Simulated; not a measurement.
**BN: O on a N site**

What does O on a N site do to the electrons of BN (P6_3mc host)? The defect is relaxed in a supercell and its densities are compared with the perfect crystal's.

Computed with an electronic-structure code (DFT PBE, scalar-relativistic, plane waves, PAW, unless a step's input says otherwise).

## Step 1: The starting structure

Symmetry: P6_3mc, No. 186, hexagonal system. The conventional cell has a = 2.554 Å, b = 2.554 Å, c = 4.227 Å, α = 90.00°, β = 90.00°, γ = 120.00°. B (site symmetry 3m) has 4 N at 1.57 to 1.58 Å in its first shell of neighbours. N (site symmetry 3m) has 4 B at 1.57 to 1.58 Å in its first shell of neighbours.

Coordinates:

```cif
data_structure
_symmetry_space_group_name_H-M 'P6_3mc'
_symmetry_Int_Tables_number 186
_cell_length_a 2.5539
_cell_length_b 2.5539
_cell_length_c 4.2269
_cell_angle_alpha 90.000
_cell_angle_beta 90.000
_cell_angle_gamma 120.000
_cell_volume 23.88
loop_
_atom_site_label
_atom_site_type_symbol
_atom_site_symmetry_multiplicity
_atom_site_Wyckoff_symbol
_atom_site_fract_x
_atom_site_fract_y
_atom_site_fract_z
_atom_site_occupancy
B1 B 2 b 0.33333 0.66667 0.00028 1
N1 N 2 b 0.33333 0.66667 0.37472 1
```

The runs take a perfect supercell of 48 atoms; the defect goes to fractional position (0.854, 0.521, 0.000).

## Step 2: The perfect supercell

File input.yaml:

```yaml
crystal:
  lattice:
    - [-3.830909, 2.211777, -4.226855]
    - [3.830909, -2.211777, -4.226855]
    - [-3.830909, -6.63533, 4.226855]
  atoms:
    - { symbol: B, position: [0.666805, 0.333471, 0.0] }
    - { symbol: B, position: [0.166805, 0.833471, 0.0] }
    - { symbol: B, position: [0.833472, 0.000138, 0.833333] }
    - { symbol: B, position: [0.333472, 0.500138, 0.833333] }
    - { symbol: B, position: [0.000138, 0.666804, 0.666667] }
    - { symbol: B, position: [0.500138, 0.166804, 0.666667] }
    - { symbol: B, position: [0.166805, 0.333471, 0.5] }
    - { symbol: B, position: [0.666805, 0.833471, 0.5] }
    - { symbol: B, position: [0.333472, 0.000138, 0.333333] }
    - { symbol: B, position: [0.833472, 0.500138, 0.333333] }
    - { symbol: B, position: [0.500138, 0.666804, 0.166667] }
    - { symbol: B, position: [0.000138, 0.166804, 0.166667] }
    - { symbol: B, position: [0.583471, 0.916805, 0.0] }
    - { symbol: B, position: [0.083471, 0.416805, 0.0] }
    - { symbol: B, position: [0.750138, 0.583472, 0.833333] }
    - { symbol: B, position: [0.250138, 0.083472, 0.833333] }
    - { symbol: B, position: [0.916804, 0.250138, 0.666667] }
    - { symbol: B, position: [0.416804, 0.750138, 0.666667] }
    - { symbol: B, position: [0.083471, 0.916805, 0.5] }
    - { symbol: B, position: [0.583471, 0.416805, 0.5] }
    - { symbol: B, position: [0.250138, 0.583472, 0.333333] }
    - { symbol: B, position: [0.750138, 0.083472, 0.333333] }
    - { symbol: B, position: [0.416804, 0.250138, 0.166667] }
    - { symbol: B, position: [0.916804, 0.750138, 0.166667] }
    - { symbol: "N", position: [0.854029, 0.520695, 0.0] }
    - { symbol: "N", position: [0.354029, 0.020695, 0.0] }
    - { symbol: "N", position: [0.020696, 0.187362, 0.833333] }
    - { symbol: "N", position: [0.520696, 0.687362, 0.833333] }
    - { symbol: "N", position: [0.187362, 0.854028, 0.666667] }
    - { symbol: "N", position: [0.687362, 0.354028, 0.666667] }
    - { symbol: "N", position: [0.354029, 0.520695, 0.5] }
    - { symbol: "N", position: [0.854029, 0.020695, 0.5] }
    - { symbol: "N", position: [0.520696, 0.187362, 0.333333] }
    - { symbol: "N", position: [0.020696, 0.687362, 0.333333] }
    - { symbol: "N", position: [0.687362, 0.854028, 0.166667] }
    - { symbol: "N", position: [0.187362, 0.354028, 0.166667] }
    - { symbol: "N", position: [0.770695, 0.104029, 0.0] }
    - { symbol: "N", position: [0.270695, 0.604029, 0.0] }
    - { symbol: "N", position: [0.937362, 0.770696, 0.833333] }
    - { symbol: "N", position: [0.437362, 0.270696, 0.833333] }
    - { symbol: "N", position: [0.104028, 0.437362, 0.666667] }
    - { symbol: "N", position: [0.604028, 0.937362, 0.666667] }
    - { symbol: "N", position: [0.270695, 0.104029, 0.5] }
    - { symbol: "N", position: [0.770695, 0.604029, 0.5] }
    - { symbol: "N", position: [0.437362, 0.770696, 0.333333] }
    - { symbol: "N", position: [0.937362, 0.270696, 0.333333] }
    - { symbol: "N", position: [0.604028, 0.437362, 0.166667] }
    - { symbol: "N", position: [0.104028, 0.937362, 0.166667] }
basis:
  ecutwfc: 420
  fft_grid_basis: typed
kpoints:
  mp_grid: { grid: [2, 2, 2] }
hamiltonian:
  xc: pbe
  pseudopotentials: { kind: paw }
scf:
  occupations: { method: gaussian, width: 0.05 }
output:
  forces: true
  stress: false
  eigenvalues: true
  bader: false
  write_density: true
  volumetric_format: npy
```

On the command line:

```bash
$ dft run input.yaml --threads 4 --pin off --max-ram 10240MiB --backend cpu --events-out ev --progress --plain --runs-dir out
```

What it wrote (excerpt; [...] marks lines left out):

```text
Warning: the atoms were moved onto the symmetric positions of the space group found under crystal.symmetry.tolerance 1.0e-5 (fractional; no operation is sought that the atoms, as they stand in a round, miss by more than twice it, and no atom is moved by as much as it), and the run uses [...]
Warning: RAYON_NUM_THREADS=4 ignored (pool sized by the plan → 4); use --threads N
[...]
Pseudopotentials: kind: paw
Pseudopotential: B, paw, valence charge 3, recommended cutoff 420 eV (normal), B.paw
Pseudopotential: N, paw, valence charge 5, recommended cutoff 420 eV (normal), N.paw
Functional definition: PBE
[...]
Crystal: 48 atoms, lattice volume = 286.517 Å³
Basis set: ecut = 420 eV, 5613 PW (Γ), exchange–correlation on 90×90×120 points (8 copies of the dense FFT grid, shifted against one another)
[...]
SCF iter   1: F=—  HF=-13013.786886 eV  |F-HF|=—  |Δ(HF+E_count)|=         —  Δρ=2.78e-3  dr2=1.16e-2  ethr=1.77e-3  ⟨swp⟩=6.0  Hψ=2978  notcnv=0  defer=90
[...]
SCF iter   6: F=-13013.790987 eV  HF=-13013.790987 eV  |F-HF|=2.12e-9  |Δ(HF+E_count)|=   4.76e-8  Δρ=9.18e-7  dr2=1.62e-9  ethr=2.33e-11  ⟨swp⟩=8.0  Hψ=2033  notcnv=0
[...]
SCF converged after 6 iterations
Free energy (F): -13013.790987 eV
[...]
E sigma→0 (E₀):  -13013.790987 eV
Fermi energy:    13.774957 eV
[...]
--- Forces (eV/Å), atoms counted from 1 ---
  atom   1  B     -0.00120093     0.00069336     0.01582908
  atom   2  B     -0.00120093     0.00069336     0.01582908
  atom   3  B     -0.00120093     0.00069336     0.01582908
  atom   4  B     -0.00120093     0.00069336     0.01582908
  atom   5  B     -0.00120093     0.00069336     0.01582908
  atom   6  B     -0.00120093     0.00069336     0.01582908
  atom   7  B     -0.00120093     0.00069336     0.01582908
  atom   8  B     -0.00120093     0.00069336     0.01582908
[...]
--- Band table (eV; the first three rows and the last of 5) ---
[...]
```

Wall time 2.7 s (4 threads of Arm Neoverse V1, shared host); peak memory 1.2 GiB.

## Step 3: Relaxing the defect cell

Atoms within 3.2 Å of the site are nudged at random by about 0.03 Å, and the nearest get small starting moments, so that symmetry and spin can break.

File input.yaml:

```yaml
crystal:
  lattice:
    - [-3.830909, 2.211777, -4.226855]
    - [3.830909, -2.211777, -4.226855]
    - [-3.830909, -6.63533, 4.226855]
  atoms:
    - { symbol: B, position: [0.6663413768, 0.3283856871, -0.0024680055], spin: 0.5 }
    - { symbol: B, position: [0.1704735037, 0.8326541748, 0.0003980917] }
    - { symbol: B, position: [0.833472, 0.000138, 0.833333] }
    - { symbol: B, position: [0.333472, 0.500138, 0.833333] }
    - { symbol: B, position: [0.000138, 0.666804, 0.666667] }
    - { symbol: B, position: [0.5043535647, 0.1620026484, 0.6633539194] }
    - { symbol: B, position: [0.166805, 0.333471, 0.5] }
    - { symbol: B, position: [0.666805, 0.833471, 0.5] }
    - { symbol: B, position: [0.333472, 0.000138, 0.333333] }
    - { symbol: B, position: [0.8310835313, 0.5014137541, 0.3362785432] }
    - { symbol: B, position: [0.4927808516, 0.6627660967, 0.1634418784] }
    - { symbol: B, position: [0.0045860171, 0.1636188425, 0.1689683265] }
    - { symbol: B, position: [0.5876411449, 0.9121647052, -0.0074418721] }
    - { symbol: B, position: [0.0858021631, 0.4160184065, 0.0043630692], spin: 0.5 }
    - { symbol: B, position: [0.7578848747, 0.5837547616, 0.8367644847], spin: 0.5 }
    - { symbol: B, position: [0.250138, 0.083472, 0.833333] }
    - { symbol: B, position: [0.9237993486, 0.2486184273, 0.6728811175] }
    - { symbol: B, position: [0.416804, 0.750138, 0.666667] }
    - { symbol: B, position: [0.083471, 0.916805, 0.5] }
    - { symbol: B, position: [0.583471, 0.416805, 0.5] }
    - { symbol: B, position: [0.2489052397, 0.5759382366, 0.3302233545] }
    - { symbol: B, position: [0.750138, 0.083472, 0.333333] }
    - { symbol: B, position: [0.416804, 0.250138, 0.166667] }
    - { symbol: B, position: [0.9300410474, 0.7455600943, 0.1684694243], spin: 0.5 }
    - { symbol: O, position: [0.8524582808, 0.524243516, 0.0013557559], spin: 0.5 }
    - { symbol: "N", position: [0.354029, 0.020695, 0.0] }
    - { symbol: "N", position: [0.0213582232, 0.1887079409, 0.8348061799] }
    - { symbol: "N", position: [0.5259244394, 0.6909651642, 0.8334442818] }
    - { symbol: "N", position: [0.187362, 0.854028, 0.666667] }
    - { symbol: "N", position: [0.6888473109, 0.351751634, 0.6713806145] }
    - { symbol: "N", position: [0.354029, 0.520695, 0.5] }
    - { symbol: "N", position: [0.854029, 0.020695, 0.5] }
    - { symbol: "N", position: [0.520696, 0.187362, 0.333333] }
    - { symbol: "N", position: [0.0185102998, 0.6962771568, 0.3329317727] }
    - { symbol: "N", position: [0.685551672, 0.8476434681, 0.1632752179] }
    - { symbol: "N", position: [0.184285159, 0.3592630626, 0.1622173703] }
    - { symbol: "N", position: [0.774830077, 0.1099671484, 0.0039284936] }
    - { symbol: "N", position: [0.2712132622, 0.6028863147, -0.0046638713] }
    - { symbol: "N", position: [0.9446150189, 0.7663657449, 0.8317901914] }
    - { symbol: "N", position: [0.4419577083, 0.264546406, 0.8304082553] }
    - { symbol: "N", position: [0.104028, 0.437362, 0.666667] }
    - { symbol: "N", position: [0.604028, 0.937362, 0.666667] }
    - { symbol: "N", position: [0.270695, 0.104029, 0.5] }
    - { symbol: "N", position: [0.770695, 0.604029, 0.5] }
    - { symbol: "N", position: [0.437362, 0.770696, 0.333333] }
    - { symbol: "N", position: [0.937362, 0.270696, 0.333333] }
    - { symbol: "N", position: [0.6004804157, 0.4212229526, 0.1630620209] }
    - { symbol: "N", position: [0.0992619368, 0.9317306881, 0.1632598627] }
magnetization:
  spin_polarized: true
basis:
  ecutwfc: 420
  fft_grid_basis: typed
kpoints:
  mp_grid: { grid: [2, 2, 2] }
hamiltonian:
  xc: pbe
  pseudopotentials: { kind: paw }
scf:
  occupations: { method: gaussian, width: 0.05 }
output:
  forces: true
  stress: false
  eigenvalues: false
  bader: false
  write_density: false
  volumetric_format: npy
  populations: true
relax:
  adjacent_minimum: "off"
  max_steps: 30
  f_tol: 0.05
```

On the command line:

```bash
$ dft run input.yaml --threads 4 --pin off --max-ram 10240MiB --backend cpu --events-out ev --progress --plain --runs-dir out
```

What it wrote:

```text
settings of this run that can trade accuracy for cost: output.eigenvalues: false. Do not mix this run's numbers with those of runs without the same settings; the input reference describes each key
Warning: RAYON_NUM_THREADS=4 ignored (pool sized by the plan → 4); use --threads N
Engine: dft, aarch64-unknown-linux-gnu
Pseudopotentials: kind: paw
Pseudopotential: B, paw, valence charge 3, recommended cutoff 420 eV (normal), B.paw
Pseudopotential: O, paw, valence charge 6, recommended cutoff 420 eV (normal), O.paw
Pseudopotential: N, paw, valence charge 5, recommended cutoff 420 eV (normal), N.paw
Functional definition: PBE
  parameter kappa = 0.804
  parameter beta = 0.06672455060314922
  exchange = pbe_x(kappa = kappa, mu = beta*pi^2/3)
  correlation = pbe_c(beta = beta)
Crystal: 48 atoms, lattice volume = 286.517 Å³
Basis set: ecut = 420 eV, 5613 PW (Γ), exchange–correlation on 90×90×120 points (8 copies of the dense FFT grid, shifted against one another)
Bands: 146, of which v1, the nominal top of the filled ones, is band 97 counted from 1 (96 counted from 0)
Symmetry: 1 space group operations
Space group: P1 (ITA 1), of the structure as read, at distance tolerance 6.6e-5 Å
Magnetic group: BNS 1.1 (UNI 1), of the structure as read, at distance tolerance 6.6e-5 Å
k-points: 8
Non-local potential: B, projectors of the file, l = 0: 2, l = 1: 2, l = 2: 1
Non-local potential: O, projectors of the file, l = 0: 2, l = 1: 2, l = 2: 1
Non-local potential: N, projectors of the file, l = 0: 2, l = 1: 2, l = 2: 1
PAW form: soft (Blöchl's): semilocal exchange-correlation on the pseudo side does not see the compensation charge
PAW one-centre angular grid: B, 110 points (default); XC on 64 Gauss nodes
PAW one-centre angular grid: O, 110 points (default); XC on 64 Gauss nodes
PAW one-centre angular grid: N, 110 points (default); XC on 64 Gauss nodes
Initial density: superposition of atomic densities (chi_scale 0.1, normalization cell, long waves kept (reshape's long-wave potential 0.24 eV rms))
Starting moments: Σ|m| = 2.5 μB on 5 of 48 sites
Initial wavefunctions: pseudopotential atomic-orbital guess
Functional: x = pbe(κ = 0.804, μ = 0.2195149727645171), c = pbe(β = 0.06672455060314922)
SCF iter   1: F=—  HF=-13207.949816 eV  |F-HF|=—  |Δ(HF+E_count)|=         —  Δρ=7.49e-2 (↑7.49e-2 ↓7.27e-2)  dr2=5.65e1  dr2_m=4.19e-1  M=0.183 μB ∫|m|=0.423 μB  β_m=0.30  ethr=3.10e-3  ⟨swp⟩=6.0  Hψ=9686  notcnv=0  defer=307
preconditioner: auto → Resta (q_TF=auto, 2.554 Å⁻¹)  ε∞=3.9  [insulator: Δε(μ)=0.064 eV  Ē_g=17.991 eV  σ=0.050 eV  W_gap=0.54  n_scr=78 (ndim 8)  ℏωp=30.5 eV  f_vac=0.000  D(μ)=4.87/eV (n_scr^D=32)  ε∞_Penn≈3.9]
spin=Collinear: Resta preconditioning applied to the charge; magnetization (m = ρ↑ − ρ↓) channel mixes plain (no charge-response kernel on spin).
SCF iter   2: F=—  HF=-13196.087003 eV  |F-HF|=—  |Δ(HF+E_count)|=    1.19e1  Δρ=4.54e-2 (↑4.54e-2 ↓4.51e-2)  dr2=1.98e1  dr2_m=2.03e-1  M=0.237 μB ∫|m|=0.426 μB  β_m=0.30  ethr=3.10e-3  ⟨swp⟩=2.9  Hψ=4294  notcnv=0  defer=658
SCF iter   3: F=—  HF=-13190.750688 eV  |F-HF|=—  |Δ(HF+E_count)|=    5.34e0  Δρ=2.23e-2 (↑2.05e-2 ↓2.23e-2)  dr2=2.88e0  dr2_m=8.22e-2  M=0.335 μB ∫|m|=0.482 μB  β_m=0.30  ethr=3.10e-3  ⟨swp⟩=4.2  Hψ=4046  notcnv=0  defer=657
SCF iter   4: F=—  HF=-13190.175061 eV  |F-HF|=—  |Δ(HF+E_count)|=   5.76e-1  Δρ=5.60e-3 (↑5.60e-3 ↓5.43e-3)  dr2=8.83e-2  dr2_m=4.50e-2  M=0.302 μB ∫|m|=0.423 μB  β_m=0.30  ethr=1.49e-3  ⟨swp⟩=2.7  Hψ=4303  notcnv=0  defer=679
SCF iter   5: F=—  HF=-13190.209227 eV  |F-HF|=—  |Δ(HF+E_count)|=   3.42e-2  Δρ=3.90e-3 (↑3.90e-3 ↓3.75e-3)  dr2=2.68e-2  dr2_m=2.57e-2  M=0.267 μB ∫|m|=0.370 μB  β_m=0.30  ethr=4.57e-5  ⟨swp⟩=2.0  Hψ=2834  notcnv=0  defer=679
SCF iter   6: F=—  HF=-13190.235746 eV  |F-HF|=—  |Δ(HF+E_count)|=   2.65e-2  Δρ=2.67e-3 (↑2.35e-3 ↓2.67e-3)  dr2=4.27e-3  dr2_m=1.42e-2  M=0.254 μB ∫|m|=0.340 μB  β_m=0.30  ethr=1.39e-5  ⟨swp⟩=2.0  Hψ=3798  notcnv=0  defer=679
[... 112 lines left out ...]
    - { symbol: B, position: [0.0850162077630704, 0.9176199944049267, 0.5001773888978782] }
    - { symbol: B, position: [0.5846089058417397, 0.4172117083772291, 0.49937010052031505] }
    - { symbol: B, position: [0.25212122267220954, 0.5834837683132261, 0.3334811032887713] }
    - { symbol: B, position: [0.7522720819798087, 0.08398041134235407, 0.3339864556229886] }
    - { symbol: B, position: [0.4181720615499036, 0.24857663134023592, 0.1666714916755062] }
    - { symbol: B, position: [0.9215286984958575, 0.7649806112640146, 0.17823367021769884] }
    - { symbol: O, position: [0.8486641848849112, 0.5159325953439358, -0.00021118273178166724] }
    - { symbol: N, position: [0.3537901703708771, 0.017867877381716357, -0.00023246995757537914] }
    - { symbol: N, position: [0.02109624960016937, 0.1854129226895146, 0.8328922329591864] }
    - { symbol: N, position: [0.5207227373869825, 0.6859974470571638, 0.8330011566107122] }
    - { symbol: N, position: [0.18766216218367185, 0.8524205405098187, 0.6663469669199783] }
    - { symbol: N, position: [0.6880293113109516, 0.3526951079182483, 0.6664420516136079] }
    - { symbol: N, position: [0.35446621035764236, 0.5195659571646845, 0.4994786473679983] }
    - { symbol: N, position: [0.8547710734882179, 0.01985990012929767, 0.5000678378385417] }
    - { symbol: N, position: [0.521088723804396, 0.18584771130723376, 0.33319570007312116] }
    - { symbol: N, position: [0.02136850755926739, 0.6860378846861798, 0.3331067336400055] }
    - { symbol: N, position: [0.6875041612962683, 0.8527637160512431, 0.16654456857403302] }
    - { symbol: N, position: [0.18797505261617994, 0.3522888523322235, 0.16664686252414693] }
    - { symbol: N, position: [0.7708783214990915, 0.1033036204941829, -0.00022684000808353977] }
    - { symbol: N, position: [0.27120870741236724, 0.6009304268368628, -0.00022775847967140828] }
    - { symbol: N, position: [0.9360478551425611, 0.7684331373204961, 0.8325517225758269] }
    - { symbol: N, position: [0.4380933322464678, 0.26914973901248396, 0.8331741129716007] }
    - { symbol: N, position: [0.10490178815869548, 0.436001005980681, 0.666416136356287] }
    - { symbol: N, position: [0.604660472318663, 0.9363220987782013, 0.6663976913164134] }
    - { symbol: N, position: [0.27162436219223013, 0.1029317903431233, 0.5000606681690105] }
    - { symbol: N, position: [0.7713362427614239, 0.6026541830792147, 0.49949294343280914] }
    - { symbol: N, position: [0.43827499831119016, 0.7693544527055001, 0.33313465376736184] }
    - { symbol: N, position: [0.9380364309757536, 0.26969489825511167, 0.3331536160916453] }
    - { symbol: N, position: [0.6046835140710332, 0.43574306022539866, 0.16636779504680202] }
    - { symbol: N, position: [0.10326860923834175, 0.9356457011044774, 0.16699661375768826] }
--- Löwdin populations: 48 sites ---
  site symbol       q [e]    m [muB]
     0      B      2.6274    -0.0000
     1      B      2.6869     0.0000
     2      B      2.6823     0.0000
     3      B      2.6824    -0.0000
     4      B      2.6839     0.0000
     5      B      2.6840     0.0000
     6      B      2.6840     0.0000
     7      B      2.6839     0.0000
     8      B      2.6839     0.0000
     9      B      2.6840     0.0000
    10      B      2.6824    -0.0000
    11      B      2.6823     0.0000
    12      B      2.6862    -0.0000
    13      B      2.6568    -0.0000
    14      B      2.6495    -0.0000
    15      B      2.6843     0.0000
    16      B      2.6874     0.0000
    17      B      2.6867     0.0000
    18      B      2.6858     0.0000
    19      B      2.6858     0.0000
    20      B      2.6874     0.0000
    21      B      2.6867     0.0000
    22      B      2.6843     0.0000
    23      B      2.6495    -0.0000
    24      O      6.2792     0.0000
    25      N      5.2904    -0.0000
    26      N      5.2845     0.0000
    27      N      5.2853     0.0000
    28      N      5.2954     0.0000
    29      N      5.2862     0.0000
    30      N      5.2878    -0.0000
    31      N      5.2877    -0.0000
    32      N      5.2954     0.0000
    33      N      5.2862     0.0000
    34      N      5.2853     0.0000
    35      N      5.2845     0.0000
    36      N      5.2899    -0.0000
    37      N      5.2846    -0.0000
    38      N      5.2859    -0.0000
    39      N      5.2891     0.0000
    40      N      5.2888    -0.0000
    41      N      5.2875    -0.0000
    42      N      5.2877    -0.0000
    43      N      5.2877    -0.0000
    44      N      5.2888     0.0000
    45      N      5.2875    -0.0000
    46      N      5.2891    -0.0000
    47      N      5.2859    -0.0000
  spilling = 0.004257 (of n_electrons = 193.000000)
settings of this run that can trade accuracy for cost: output.eigenvalues: false. Do not mix this run's numbers with those of runs without the same settings; the input reference describes each key
```

Run time: 60 s. Hardware: 4 threads of Arm Neoverse V1, shared host; peak memory 1.5 GiB.

| step | energy from step 1 (eV) | largest force component (eV/Å) |
| --- | --- | --- |
| 1 | 0.000 | 3.208 |
| 2 | -1.166 | 1.767 |
| 3 | -1.605 | 0.420 |
| 4 | -1.612 | 0.075 |
| 5 | -1.613 | 0.006 |

(Continued in part 2 of 3.)
